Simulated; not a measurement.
# NiSi2 (Si2Ni-type): how the settings move a single-point run

Aim: see which settings change the result for NiSi2 (Si2Ni-type), by how much, and at what cost.

The COD entry's cell or inner coordinates are ideal or old and differ from later refinements, so a difference from it is no clean test against experiment.

Method: reference: DFT PBE, scalar-relativistic, plane waves, PAW.

### Step 1. The structure to begin with

The structure is cubic, space group Fm-3m (No. 225). Conventional cell: a = 5.395 Å, b = 5.395 Å, c = 5.395 Å, α = 90.00°, β = 90.00°, γ = 90.00°. Si (site symmetry -43m) has 4 Ni at 2.34 Å in its first shell of neighbours. Ni (site symmetry m-3m) has 8 Si at 2.34 Å in its first shell of neighbours.

As a file:

```xyz
3
Lattice="0.0000 2.6975 2.6975 2.6975 0.0000 2.6975 2.6975 2.6975 0.0000" Properties=species:S:1:pos:R:3 pbc="T T T"
Si    1.3488    1.3488    1.3488
Si    4.0463    4.0463    4.0463
Ni    0.0000    0.0000    0.0000
```

### Step 2. Baseline

File input.yaml:

```yaml
crystal:
  lattice:
    - [0.0, 2.6975011173, 2.6975011173]
    - [2.6975011173, 0.0, 2.6975011173]
    - [2.6975011173, 2.6975011173, 0.0]
  atoms:
    - { symbol: Si, position: [0.25, 0.25, 0.25] }
    - { symbol: Si, position: [0.75, 0.75, 0.75] }
    - { symbol: Ni, position: [0.0, 0.0, 0.0], spin: 0.8 }
basis:
  ecutwfc: 420
  ecutrho_ratio: 4
kpoints:
  mp_grid: { grid: [8, 8, 8] }
hamiltonian:
  xc: pbe
scf:
  occupations: { method: gaussian, width: 0.05 }
output:
  forces: true
  stress: true
  eigenvalues: true
  populations: true
magnetization:
  spin_polarized: true
```

Run with:

```bash
$ dft run input.yaml --threads 4 --pin off --max-ram 8192MiB --backend cpu --events-out ev --progress --plain --runs-dir out
```

The main lines of its log:

```text
[...]
Basis set: ecut = 420 eV, 749 PW (Γ), exchange–correlation on 54×54×54 points (8 copies of the dense FFT grid, shifted against one another)
[...]
Magnetic group: BNS 225.116 (UNI 1618), of the structure as read, at distance tolerance 3.4e-5 Å
k-points: 29 of 512
[...]
SCF iter   1: F=—  HF=-7111.470773 eV  |F-HF|=—  |Δ(HF+E_count)|=         —  Δρ=8.62e-2 (↑8.62e-2 ↓3.79e-2)  dr2=1.44e0  dr2_m=1.06e0  M=0.031 μB ∫|m|=0.108 μB  β_m=0.30  ethr=3.10e-3  ⟨swp⟩=5.6  Hψ=5121  notcnv=0
[...]
preconditioner: auto → Kerker (q_TF=auto, 2.547 Å⁻¹)  [metal: Δε(μ)=0.021 eV  Ē_g=8.801 eV  σ=0.050 eV  W_gap=0.23  n_scr=14 (ndim 8)  ℏωp=25.1 eV  f_vac=0.000  D(μ)=1.20/eV (n_scr^D=14)]
[...]
SCF iter   2: F=—  HF=-7111.015833 eV  |F-HF|=—  |Δ(HF+E_count)|=   4.55e-1  Δρ=5.72e-2 (↑2.78e-2 ↓5.72e-2)  dr2=1.18e0  dr2_m=5.10e-1  M=0.049 μB ∫|m|=0.098 μB  β_m=0.41  ethr=3.10e-3  ⟨swp⟩=2.2  Hψ=2070  notcnv=0  defer=44
[...]
SCF iter  10: F=—  HF=-7112.385338 eV  |F-HF|=—  |Δ(HF+E_count)|=   6.45e-8  Δρ=2.35e-6 (↑2.35e-6 ↓1.80e-6)  dr2=4.38e-9  dr2_m=9.44e-11  M=-0.000 μB ∫|m|=0.000 μB  β_m=0.89  ethr=4.68e-10  ⟨swp⟩=2.1  Hψ=1535  notcnv=0  defer=51
SCF iter  11: F=-7112.385338 eV  HF=-7112.385338 eV  |F-HF|=1.85e-9  |Δ(HF+E_count)|=   1.19e-9  Δρ=1.38e-6 (↑1.28e-6 ↓1.38e-6)  dr2=2.07e-9  dr2_m=4.96e-12  M=-0.000 μB ∫|m|=0.000 μB  ethr=1.69e-11  ⟨swp⟩=5.7  Hψ=4123  notcnv=0
[...]
SCF converged after 11 iterations
Magnetization: -0.0000 μB (13.0000 up, 13.0000 down)
[...]
Free energy (F): -7112.385338 eV
[...]
E sigma→0 (E₀):  -7112.384330 eV
[...]
Fermi energy:    13.277110 eV
[...]
  P = ⅓ Tr σ = 3.8066 GPa (38.066 kbar)
[...]
```

Run time: 1.1 s. Hardware: 4 threads of Arm Neoverse V2, shared host; peak memory 0.34 GiB.

### Step 3. Changed: symmetry.detect false, basis.precision f64, eigensolver.kind davidson

input.yaml, as its differences from that of step 2:

```diff
@@ -9,2 +9,3 @@
     - { symbol: Ni, position: [0.0, 0.0, 0.0], spin: 0.8 }
+  symmetry: { detect: false }
 basis:
@@ -12,2 +13,3 @@
   ecutrho_ratio: 4
+  precision: f64
 kpoints:
@@ -18,2 +20,3 @@
   occupations: { method: gaussian, width: 0.05 }
+  eigensolver: { kind: davidson }
 output:
@@ -21,4 +24,2 @@
   stress: true
-  eigenvalues: true
-  populations: true
 magnetization:
```

Run with:

```bash
$ dft run input.yaml --threads 4 --pin off --max-ram 8192MiB --backend cpu --events-out ev --progress --plain --runs-dir out
```

The program printed (excerpt; [...] marks lines left out):

```text
Warning: RAYON_NUM_THREADS=4 ignored (pool sized by the plan → 4); use --threads N
[...]
Pseudopotentials: kind: paw
Pseudopotential: Si, paw, valence charge 4, recommended cutoff 420 eV (normal), Si.paw
Pseudopotential: Ni, paw, valence charge 18, recommended cutoff 420 eV (normal), Ni.paw
Functional definition: PBE
[...]
Crystal: 3 atoms, lattice volume = 39.257 Å³
Basis set: ecut = 420 eV, 749 PW (Γ), exchange–correlation on 54×54×54 points (8 copies of the dense FFT grid, shifted against one another)
Bands: 18, of which v1, the nominal top of the filled ones, is band 13 counted from 1 (12 counted from 0)
Symmetry: 1 space group operations
k-points: 260 of 512 (time reversal used)
[...]
Starting moments: Σ|m| = 0.8 μB on 1 of 3 sites
[...]
SCF iter   1: F=—  HF=-7111.463153 eV  |F-HF|=—  |Δ(HF+E_count)|=         —  Δρ=8.63e-2 (↑8.63e-2 ↓3.79e-2)  dr2=1.44e0  dr2_m=1.06e0  M=0.029 μB ∫|m|=0.107 μB  β_m=0.30  ethr=5.92e-3  ⟨swp⟩=2.7  Hψ=48475  notcnv=0
[...]
spin=Collinear: Kerker preconditioning applied to the charge; magnetization (m = ρ↑ − ρ↓) channel mixes plain (no charge-response kernel on spin).
[...]
SCF iter  13: F=-7112.385338 eV  HF=-7112.385338 eV  |F-HF|=1.18e-11  |Δ(HF+E_count)|=  1.32e-10  Δρ=2.55e-7 (↑2.55e-7 ↓7.77e-8)  dr2=2.08e-11  dr2_m=5.54e-12  M=0.000 μB ∫|m|=0.000 μB  ethr=1.16e-12 (applied; sched 1.00e-12)  ⟨swp⟩=4.2  Hψ=25719  notcnv=0
[...]
WARN: the starting moments were not kept: the SCF closed with an absolute magnetisation of 2.7e-6 μB, where they sum to 0.8 μB in size (1 site). That is at most 0.1 of that sum. Measured as dr2_m measures the in/out step, that magnetisation stands 9.2e-12 eV from none, at or under the [...]
SCF converged after 13 iterations
Magnetization: 0.0000 μB (13.0000 up, 13.0000 down)
Absolute magnetization: 0.0000 μB (∫|ρ↑−ρ↓|, with the PAW one-centre terms)
Spin contamination: 0.0000 ħ² per cell (⟨S²⟩ above its minimum at these occupations)
Per-site moments (μB) at R_I (Å): [(7.267142055435766e-8, 0.9636431039064666), (7.259595791988576e-8, 0.9636431039064666), (1.5039367425439936e-6, 0.9636431039064666)]
Free energy (F): -7112.385338 eV
[...]
E sigma→0 (E₀):  -7112.384330 eV
Entropy (-TS):   -0.002014 eV (-0.671 meV/atom)
Fermi energy:    13.277122 eV
[...]
--- Forces (eV/Å), atoms counted from 1 ---
  atom   1  Si    -0.00000064    -0.00000071    -0.00000155
  atom   2  Si     0.00000056     0.00000105     0.00000149
  atom   3  Ni     0.00000022    -0.00000082     0.00000015
[...]
--- Stress (GPa, compression-positive) ---
        3.806374      -0.000009      -0.000005
       -0.000009       3.806374      -0.000004
       -0.000005      -0.000004       3.806375
  P = ⅓ Tr σ = 3.8064 GPa (38.064 kbar)
```

It took 15 s on 4 threads of Arm Neoverse V2, shared host; peak memory 0.48 GiB.

Same state: the changed use of symmetry, arithmetic precision and solver leaves the energy within 0.5 meV/atom. Cost: 13 SCF cycles against 11, 15 s against 1.1 s.

### Step 4. Changing settings: dr2_threshold 1.0e-09

input.yaml, as its differences from that of step 2:

```diff
@@ -18,2 +18,3 @@
   occupations: { method: gaussian, width: 0.05 }
+  convergence: { dr2_threshold: 1.0e-09 }
 output:
@@ -21,4 +22,2 @@
   stress: true
-  eigenvalues: true
-  populations: true
 magnetization:
```

Run with:

```bash
$ dft run input.yaml --threads 4 --pin off --max-ram 8192MiB --backend cpu --events-out ev --progress --plain --runs-dir out
```

The program printed (excerpt; [...] marks lines left out):

```text
Warning: output.stress: scf.convergence.dr2_threshold = 1e-9 eV is looser than the 3e-10 eV advised for a printed stress (1e-10 eV for each atom of the cell: 3). What an SCF threshold leaves in a stress goes as its square root, and in the free energy as the threshold itself, and one [...]
Warning: RAYON_NUM_THREADS=4 ignored (pool sized by the plan → 4); use --threads N
[...]
Pseudopotentials: kind: paw
Pseudopotential: Si, paw, valence charge 4, recommended cutoff 420 eV (normal), Si.paw
Pseudopotential: Ni, paw, valence charge 18, recommended cutoff 420 eV (normal), Ni.paw
Functional definition: PBE
[...]
Crystal: 3 atoms, lattice volume = 39.257 Å³
Basis set: ecut = 420 eV, 749 PW (Γ), exchange–correlation on 54×54×54 points (8 copies of the dense FFT grid, shifted against one another)
Bands: 18, of which v1, the nominal top of the filled ones, is band 13 counted from 1 (12 counted from 0)
Symmetry: 48 space group operations
Space group: Fm-3m (ITA 225), of the structure as read, at distance tolerance 3.4e-5 Å
Magnetic group: BNS 225.116 (UNI 1618), of the structure as read, at distance tolerance 3.4e-5 Å
k-points: 29 of 512
[...]
WARN: the starting moments were not kept: the SCF closed with an absolute magnetisation of 5.3e-7 μB, where they sum to 0.8 μB in size (1 site). That is at most 0.1 of that sum. Measured as dr2_m measures the in/out step, that magnetisation stands 1.9e-13 eV from none, at or under the [...]
SCF converged after 12 iterations
Magnetization: 0.0000 μB (13.0000 up, 13.0000 down)
Absolute magnetization: 0.0000 μB (∫|ρ↑−ρ↓|, with the PAW one-centre terms)
Spin contamination: 0.0000 ħ² per cell (⟨S²⟩ above its minimum at these occupations)
Per-site moments (μB) at R_I (Å): [(8.158200208033967e-9, 0.9636431039064666), (8.158200206982419e-9, 0.9636431039064666), (1.94403399516431e-7, 0.9636431039064666)]
Free energy (F): -7112.385338 eV
[...]
E sigma→0 (E₀):  -7112.384330 eV
Entropy (-TS):   -0.002014 eV (-0.671 meV/atom)
Fermi energy:    13.277123 eV
[...]
--- Forces (eV/Å), atoms counted from 1 ---
  atom   1  Si    -0.00000000    -0.00000000    -0.00000000
  atom   2  Si    -0.00000000     0.00000000    -0.00000000
  atom   3  Ni    -0.00000000     0.00000000     0.00000000
[...]
--- Stress (GPa, compression-positive) ---
        3.806361      -0.000000       0.000000
       -0.000000       3.806361       0.000000
        0.000000       0.000000       3.806361
  P = ⅓ Tr σ = 3.8064 GPa (38.064 kbar)
```

Run time: 1 s. Hardware: 4 threads of Arm Neoverse V2, shared host; peak memory 0.33 GiB.

The changed convergence setting doesn't alter the result here (within 0.5 meV/atom). Cost: 12 SCF cycles against 11.

### Step 5. Changing settings: preconditioner local_kerker

input.yaml, as its differences from that of step 2:

```diff
@@ -18,2 +18,3 @@
   occupations: { method: gaussian, width: 0.05 }
+  mixing: { preconditioner: local_kerker }
 output:
@@ -21,4 +22,2 @@
   stress: true
-  eigenvalues: true
-  populations: true
 magnetization:
```

Run with:

```bash
$ dft run input.yaml --threads 4 --pin off --max-ram 8192MiB --backend cpu --events-out ev --progress --plain --runs-dir out
```

The program printed (excerpt; [...] marks lines left out):

```text
Warning: RAYON_NUM_THREADS=4 ignored (pool sized by the plan → 4); use --threads N
[...]
Pseudopotentials: kind: paw
Pseudopotential: Si, paw, valence charge 4, recommended cutoff 420 eV (normal), Si.paw
Pseudopotential: Ni, paw, valence charge 18, recommended cutoff 420 eV (normal), Ni.paw
Functional definition: PBE
[...]
Crystal: 3 atoms, lattice volume = 39.257 Å³
Basis set: ecut = 420 eV, 749 PW (Γ), exchange–correlation on 54×54×54 points (8 copies of the dense FFT grid, shifted against one another)
Bands: 18, of which v1, the nominal top of the filled ones, is band 13 counted from 1 (12 counted from 0)
Symmetry: 48 space group operations
Space group: Fm-3m (ITA 225), of the structure as read, at distance tolerance 3.4e-5 Å
Magnetic group: BNS 225.116 (UNI 1618), of the structure as read, at distance tolerance 3.4e-5 Å
k-points: 29 of 512
[...]
Starting moments: Σ|m| = 0.8 μB on 1 of 3 sites
[...]
WARN: the starting moments were not kept: the SCF closed with an absolute magnetisation of 1.9e-7 μB, where they sum to 0.8 μB in size (1 site). That is at most 0.1 of that sum. Measured as dr2_m measures the in/out step, that magnetisation stands 2.0e-14 eV from none, at or under the [...]
SCF converged after 12 iterations
Magnetization: -0.0000 μB (13.0000 up, 13.0000 down)
Absolute magnetization: 0.0000 μB (∫|ρ↑−ρ↓|, with the PAW one-centre terms)
Spin contamination: 0.0000 ħ² per cell (⟨S²⟩ above its minimum at these occupations)
Per-site moments (μB) at R_I (Å): [(-1.6265084227288692e-8, 0.9636431039064666), (-1.6265084237530813e-8, 0.9636431039064666), (-4.7178652459182334e-8, 0.9636431039064666)]
Free energy (F): -7112.385338 eV
[...]
E sigma→0 (E₀):  -7112.384330 eV
Entropy (-TS):   -0.002014 eV (-0.671 meV/atom)
Fermi energy:    13.277122 eV
[...]
--- Forces (eV/Å), atoms counted from 1 ---
  atom   1  Si     0.00000000    -0.00000000     0.00000000
  atom   2  Si    -0.00000000    -0.00000000     0.00000000
  atom   3  Ni    -0.00000000     0.00000000     0.00000000
[...]
--- Stress (GPa, compression-positive) ---
        3.806372       0.000000      -0.000000
       -0.000000       3.806372      -0.000000
       -0.000000      -0.000000       3.806372
  P = ⅓ Tr σ = 3.8064 GPa (38.064 kbar)
```

Run time: 1.1 s. Hardware: 4 threads of Arm Neoverse V2, shared host; peak memory 0.33 GiB.

Same state: the changed mixing leaves the energy within 0.5 meV/atom. Cost: 12 SCF cycles against 11.

### Step 6. Side by side

| run | ending | energy change | pressure (GPa) | gap (eV) | force (eV/Å) | cycles | time |
| --- | --- | --- | --- | --- | --- | --- | --- |
| reference | converged | 0 | 3.8 | 0.00 | 0.00 | 11 | 1.1 s |
| 1: symmetry.detect false, basis.precision f64, eigensolver.kind davidson | converged | 0.0 meV/atom | 3.8 | 0.00 | 0.00 | 13 | 15 s |
| 2: dr2_threshold 1.0e-09 | converged | 0.0 meV/atom | 3.8 | 0.00 | 0.00 | 12 | 1 s |
| 3: preconditioner local_kerker | converged | 0.0 meV/atom | 3.8 | 0.00 | 0.00 | 12 | 1.1 s |

Residual by cycle in the longest SCF loop of each run; runs are numbered as in the table. The quantity is the density residual dr2, in eV.

| cycle | reference | run 1 | run 2 | run 3 |
| --- | --- | --- | --- | --- |
| 1 | 1.44 | 1.44 | 1.44 | 1.44 |
| 2 | 1.18 | 1.17 | 1.18 | 1.04 |
| 3 | 0.442 | 0.429 | 0.442 | 0.371 |
| 4 | 0.0374 | 0.0308 | 0.0374 | 0.216 |
| 5 | 0.00315 | 0.0133 | 0.00315 | 0.0251 |
| 6 | 2.1e-4 | 2.1e-5 | 2.1e-4 | 0.0054 |
| 8 | 7.2e-6 | 2.1e-6 | 7.2e-6 | 2.4e-5 |
| 9 | 1.2e-7 | 4.7e-8 | 1.2e-7 | 1.9e-7 |
| 10 | 4.4e-9 | 4.6e-7 | 4.4e-9 | 1.1e-9 |
| 11 | 2.1e-9 | 1.0e-7 | 5.2e-10 | 4.6e-11 |
| 12 | - | 1.7e-10 | 4.4e-11 | 1.3e-11 |
| 13 | - | 2.1e-11 | - | - |

Of the converged runs whose energies compare with the reference's, none moves it noticeably. Of the variants the dearest is «symmetry.detect false, basis.precision f64, eigensolver.kind davidson» (15 s), the cheapest «dr2_threshold 1.0e-09» (1 s), on a shared host.
